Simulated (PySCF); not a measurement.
# PBE/def2-SVPD (core potential) run of SnH4 (SMILES [SnH4])

What is the vertical ionisation energy of SnH4 at PBE/def2-SVPD (core potential)? Input form: a Python script.

Program for the calculation: PySCF 2.14.0.

6 further runs of the same task are left out: 6 set aside as unsound or not needed.

## 1. Starting point

The species is SnH4 (5 atoms), meant as a singlet with charge 0. As SMILES, `[SnH4]`. Geometry: relaxed at PBE0-D4/def2-TZVP.

Bond lengths: Sn1–H2 1.704 Å, Sn1–H3 1.704 Å, Sn1–H4 1.704 Å, Sn1–H5 1.704 Å. Angles: H2–Sn1–H3 109.5°, H2–Sn1–H4 109.5°, H2–Sn1–H5 109.5°, H3–Sn1–H4 109.5°, H3–Sn1–H5 109.5°, H4–Sn1–H5 109.5°.

## 2. The energy at PBE/def2-SVPD (core potential)

Contents of input.py:

```python
# [SnH4]
from pyscf import gto, dft

system = gto.Mole()
system.atom = '''
Sn     0.000057     0.000019     0.000076
H      1.556983    -1.612843     2.311022
H     -2.954795     0.762353     1.026386
H     -0.220739    -1.841746    -2.631425
H      1.618494     2.692179    -0.706077
'''
system.spin = 0
system.unit = 'bohr'
system.ecp = {'Sn': 'def2-svp'}
system.verbose = 4
system.max_memory = 1860
system.basis = 'def2-svpd'
system.build()

mf = dft.RKS(system)
mf.xc = 'pbe'
mf.conv_tol = 1e-10
mf.grids.level = 5
mf.kernel()
if not mf.converged:
    mf = mf.newton().run(mf.mo_coeff, mf.mo_occ)

e_tot = mf.e_tot
print('E = %.10f Eh' % e_tot)
```

The run is started by

```
$ OMP_NUM_THREADS=1 python input.py
```

Log:

```text
PySCF version 2.14.0

[INPUT] num. atoms = 5
[INPUT] num. electrons = 26
[INPUT] charge = 0
[INPUT] spin (= nelec alpha-beta = 2S) = 0
[INPUT] symmetry False subgroup None
[INPUT] Mole.unit = bohr
[INPUT] Symbol           X                Y                Z      unit          X                Y                Z       unit  Magmom
[INPUT]  1 Sn     0.000030163101   0.000010054367   0.000040217468 AA    0.000057000000   0.000019000000   0.000076000000 Bohr   0.0
[INPUT]  2 H      0.823919921390  -0.853479760392   1.222940176335 AA    1.556983000000  -1.612843000000   2.311022000000 Bohr   0.0
[INPUT]  3 H     -1.563610176940   0.403419834276   0.543140080807 AA   -2.954795000000   0.762353000000   1.026386000000 Bohr   0.0
[INPUT]  4 H     -0.116810048361  -0.974610011503  -1.392490142245 AA   -0.220739000000  -1.841746000000  -2.631425000000 Bohr   0.0
[INPUT]  5 H      0.856470140811   1.424639774517  -0.373639857555 AA    1.618494000000   2.692179000000  -0.706077000000 Bohr   0.0

nuclear repulsion = 28.4739695831967
number of shells = 28
number of NR pGTOs = 107
number of NR cGTOs = 64
basis = def2-svpd
ecp = {'Sn': 'def2-svp'}

******** <class 'pyscf.dft.rks.RKS'> ********
method = RKS
initial guess = minao
damping factor = 0
level_shift factor = 0
DIIS = <class 'pyscf.scf.diis.CDIIS'>
diis_start_cycle = 1
diis_space = 8
diis_damp = 0
SCF conv_tol = 1e-10
SCF conv_tol_grad = None
SCF max_cycles = 50
direct_scf = True
direct_scf_tol = 1e-13
XC library pyscf.dft.libxc version 7.0.0
    S. Lehtola, C. Steigemann, M. J.T. Oliveira, and M. A.L. Marques.,  SoftwareX 7, 1–5 (2018)
XC functionals = pbe
    J. P. Perdew, K. Burke, and M. Ernzerhof.,  Phys. Rev. Lett. 77, 3865 (1996)
    J. P. Perdew, K. Burke, and M. Ernzerhof.,  Phys. Rev. Lett. 78, 1396 (1997)
    J. P. Perdew, K. Burke, and M. Ernzerhof.,  Phys. Rev. Lett. 77, 3865 (1996)
    J. P. Perdew, K. Burke, and M. Ernzerhof.,  Phys. Rev. Lett. 78, 1396 (1997)
radial grids:
    Treutler-Ahlrichs [JCP 102, 346 (1995); DOI:10.1063/1.469408] (M4) radial grids

becke partition: Becke, JCP 88, 2547 (1988); DOI:10.1063/1.454033
pruning grids: <function nwchem_prune>
grids dens level: 5
symmetrized grids: False
atomic radii adjust function: <function treutler_atomic_radii_adjust>
small_rho_cutoff = 0
Set gradient conv threshold to 1e-05
Initial guess from minao.
tot grids = 141168
init E= -193.475780949205
  HOMO = -0.907498661856191  LUMO = -0.532530547982272  gap/eV = 10.20340
cycle= 1 E= -215.144432129395  delta_E= -21.7  |g|=  2.7  |ddm|= 7.86
  HOMO = -0.052441058319431  LUMO = 0.0530714291843397  gap/eV = 2.87114
cycle= 2 E= -213.224737222912  delta_E= 1.92  |g|= 4.74  |ddm|= 7.92
  HOMO = -0.277556885321993  LUMO = -0.0142600499575636  gap/eV = 7.16467
cycle= 3 E= -216.619208286208  delta_E= -3.39  |g|= 0.202  |ddm|=  2.7
  HOMO = -0.292528619129879  LUMO = -0.0300074494198377  gap/eV = 7.14356
cycle= 4 E= -216.632604280503  delta_E= -0.0134  |g|= 0.0946  |ddm|= 0.542
  HOMO = -0.291064712848647  LUMO = -0.0284361972806391  gap/eV = 7.14649
cycle= 5 E= -216.636592772999  delta_E= -0.00399  |g|= 0.00209  |ddm|= 0.192
  HOMO = -0.291499553109407  LUMO = -0.0286613364656638  gap/eV = 7.15219
cycle= 6 E= -216.636593850518  delta_E= -1.08e-06  |g|= 0.000163  |ddm|= 0.00374
  HOMO = -0.291412799968463  LUMO = -0.0286131609021947  gap/eV = 7.15114
cycle= 7 E= -216.63659386352  delta_E= -1.3e-08  |g|= 2.79e-05  |ddm|= 0.000393
  HOMO = -0.291424618901573  LUMO = -0.028619629868583  gap/eV = 7.15129
cycle= 8 E= -216.636593863921  delta_E= -4.01e-10  |g|= 2.77e-06  |ddm|= 6.06e-05
  HOMO = -0.291424612194408  LUMO = -0.0286195190233141  gap/eV = 7.15129
cycle= 9 E= -216.636593863923  delta_E= -2.33e-12  |g|= 1.1e-06  |ddm|= 6.86e-06
  HOMO = -0.291424345498868  LUMO = -0.0286194248394445  gap/eV = 7.15129
Extra cycle  E= -216.636593863923  delta_E= 5.68e-13  |g|= 1.19e-06  |ddm|= 4.39e-06
converged SCF energy = -216.636593863923
E = -216.6365938639 Eh
```

It took 5.4 s on 1 thread of Arm Neoverse V2, shared host; peak memory 0.32 GiB.

## 3. The doublet cation

Contents of calc.py:

```python
from pyscf import gto, dft

molecule = gto.M(
    atom='''
Sn     0.000030     0.000010     0.000040
H      0.823920    -0.853480     1.222940
H     -1.563610     0.403420     0.543140
H     -0.116810    -0.974610    -1.392490
H      0.856470     1.424640    -0.373640
''',
    spin=1,
    verbose=3,
    ecp={'Sn': 'def2-svp'},
    charge=1,
    max_memory=1860,
    basis='def2-svpd',
)

mf = dft.UKS(molecule)
mf.xc = 'pbe'
mf.conv_tol = 1e-10
mf.grids.level = 5
mf.kernel()
if not mf.converged:
    mf = mf.newton().run(mf.mo_coeff, mf.mo_occ)

etot = mf.e_tot
print('E = %.10f Eh' % etot)
```

The run is started by

```
$ OMP_NUM_THREADS=1 python calc.py
```

Log:

```text
WARN: HOMO -0.907498673454568 >= LUMO -0.907498673454567

WARN: HOMO -0.530433758768075 >= LUMO -0.530100372140243

WARN: HOMO -0.530092647308667 >= LUMO -0.529414451847367

SCF not converged.
SCF energy = -216.194891638364 after 50 cycles  <S^2> = 0.75740332  2S+1 = 2.0073897
converged SCF energy = -216.224724231009  <S^2> = 0.75470946  2S+1 = 2.0047039
E = -216.2247242310 Eh
```

Wall time 1.7 min (1 thread of Arm Neoverse V2, shared host); peak memory 0.48 GiB.

## 4. Summary of results

At PBE/def2-SVPD (core potential):

| quantity | value |
| --- | --- |
| singlet SnH4: total energy | -216.63659 Eh |
| singlet SnH4: dipole moment | 0.00 D |
| singlet SnH4: HOMO energy | -7.93 eV |
| singlet SnH4: LUMO energy | -0.78 eV |
| singlet SnH4: HOMO–LUMO gap | 7.15 eV |
| doublet cation: total energy | -216.22472 Eh |
| doublet cation: HOMO energy (highest over α and β) | -14.58 eV |
| doublet cation: LUMO energy (lowest over α and β) | -14.53 eV |
| doublet cation: ⟨S²⟩ | 0.755 |
| vertical ionisation energy (to the doublet cation) | 11.208 eV |

In words: Removing an electron at fixed nuclei costs 11.21 eV (258 kcal/mol). −ε(HOMO) before ionisation, 7.93 eV, is 3.28 eV below this ionisation energy. Mulliken charges (singlet SnH4) run from -0.27 on Sn1 to +0.07 on H2; in a basis this large or diffuse they mean little.
